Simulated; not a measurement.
# K2CuAuCl6 (Fm-3m): conversion between chain and input file

A script is to give a conversion between chain and input file; the system is K2CuAuCl6 (Fm-3m).

All numbers are computed with the Python package of the program.

## 1. The system

Symmetry: Fm-3m, No. 225, cubic system. Conventional cell: a = 9.978 Å, b = 9.978 Å, c = 9.978 Å, α = 90.00°, β = 90.00°, γ = 90.00°. K (site symmetry -43m) is surrounded by 12 Cl at 3.53 Å. Cu (site symmetry m-3m) is surrounded by 6 Cl at 2.42 Å. Au (site symmetry m-3m) has 6 Cl at 2.57 Å as nearest neighbours. Around Cl (site symmetry 4mm) lie 1 Cu at 2.42 Å and 1 Au at 2.57 Å.

Input file POSCAR:

```text
K2CuAuCl6
1.0
   0.00000000    4.98885400    4.98885400
   4.98885400    0.00000000    4.98885400
   4.98885400    4.98885400    0.00000000
K Cu Au Cl
2 1 1 6
Direct
   0.75000000    0.75000000    0.75000000
   0.25000000    0.25000000    0.25000000
   0.50000000    0.50000000    0.50000000
   0.00000000    0.00000000    0.00000000
   0.74281900    0.25718100    0.25718100
   0.25718100    0.25718100    0.74281900
   0.25718100    0.74281900    0.74281900
   0.25718100    0.74281900    0.25718100
   0.74281900    0.25718100    0.74281900
   0.74281900    0.74281900    0.25718100
```

## 2. Script

File convert.py:

```python
# -*- coding: utf-8 -*-
import dft
from ase.io import read

atoms = read("POSCAR", format="vasp")
structure = dft.Crystal.from_ase(atoms)

calc = (
    structure.calculation()
    .occupations("Marzari-Vanderbilt")
    .functional("PBE", dispersion="d3bjatm")
    .basis(510)
    .kpoints(length=24)
    .relax(cell=True, pressure=1)
)
text = calc.to_yaml()
print(text)
print("sections:", sorted(calc.input().to_dict()))
```

## 3. Launch

Command:

```console
python convert.py
```

The program printed:

```text
crystal:
  lattice:
    - [0.0, 4.988854, 4.988854]
    - [4.988854, 0.0, 4.988854]
    - [4.988854, 4.988854, 0.0]
  atoms:
    - { symbol: K, position: [0.75, 0.75, 0.75] }
    - { symbol: K, position: [0.25, 0.25, 0.25] }
    - { symbol: Cu, position: [0.5, 0.5, 0.5] }
    - { symbol: Au, position: [0.0, 0.0, 0.0] }
    - { symbol: Cl, position: [0.742819, 0.257181, 0.257181] }
    - { symbol: Cl, position: [0.257181, 0.257181, 0.742819] }
    - { symbol: Cl, position: [0.25718099999999994, 0.742819, 0.742819] }
    - { symbol: Cl, position: [0.257181, 0.742819, 0.257181] }
    - { symbol: Cl, position: [0.742819, 0.25718099999999994, 0.742819] }
    - { symbol: Cl, position: [0.742819, 0.742819, 0.25718099999999994] }
basis:
  ecutwfc: 510.0
kpoints:
  mp_grid:
    grid: [4, 4, 4]
hamiltonian:
  xc: pbe
  dispersion: d3bjatm
scf:
  occupations:
    method: cold
relax:
  cell:
    p_target: 1.0

sections: ['basis', 'crystal', 'hamiltonian', 'kpoints', 'relax', 'scf']
```

Wall time 0.7 s (1 thread of Intel Xeon Platinum 8488C (Sapphire Rapids), shared host).

A comment line of the script is reworded here; the code is as run.

## 4. Outcome

```
          quantity  value
runs of the engine      0
```

**Reading.** The script starts no self-consistent run: it reads, plans or converts the input. The input is only written out: it wasn't run, and its settings aren't tested.
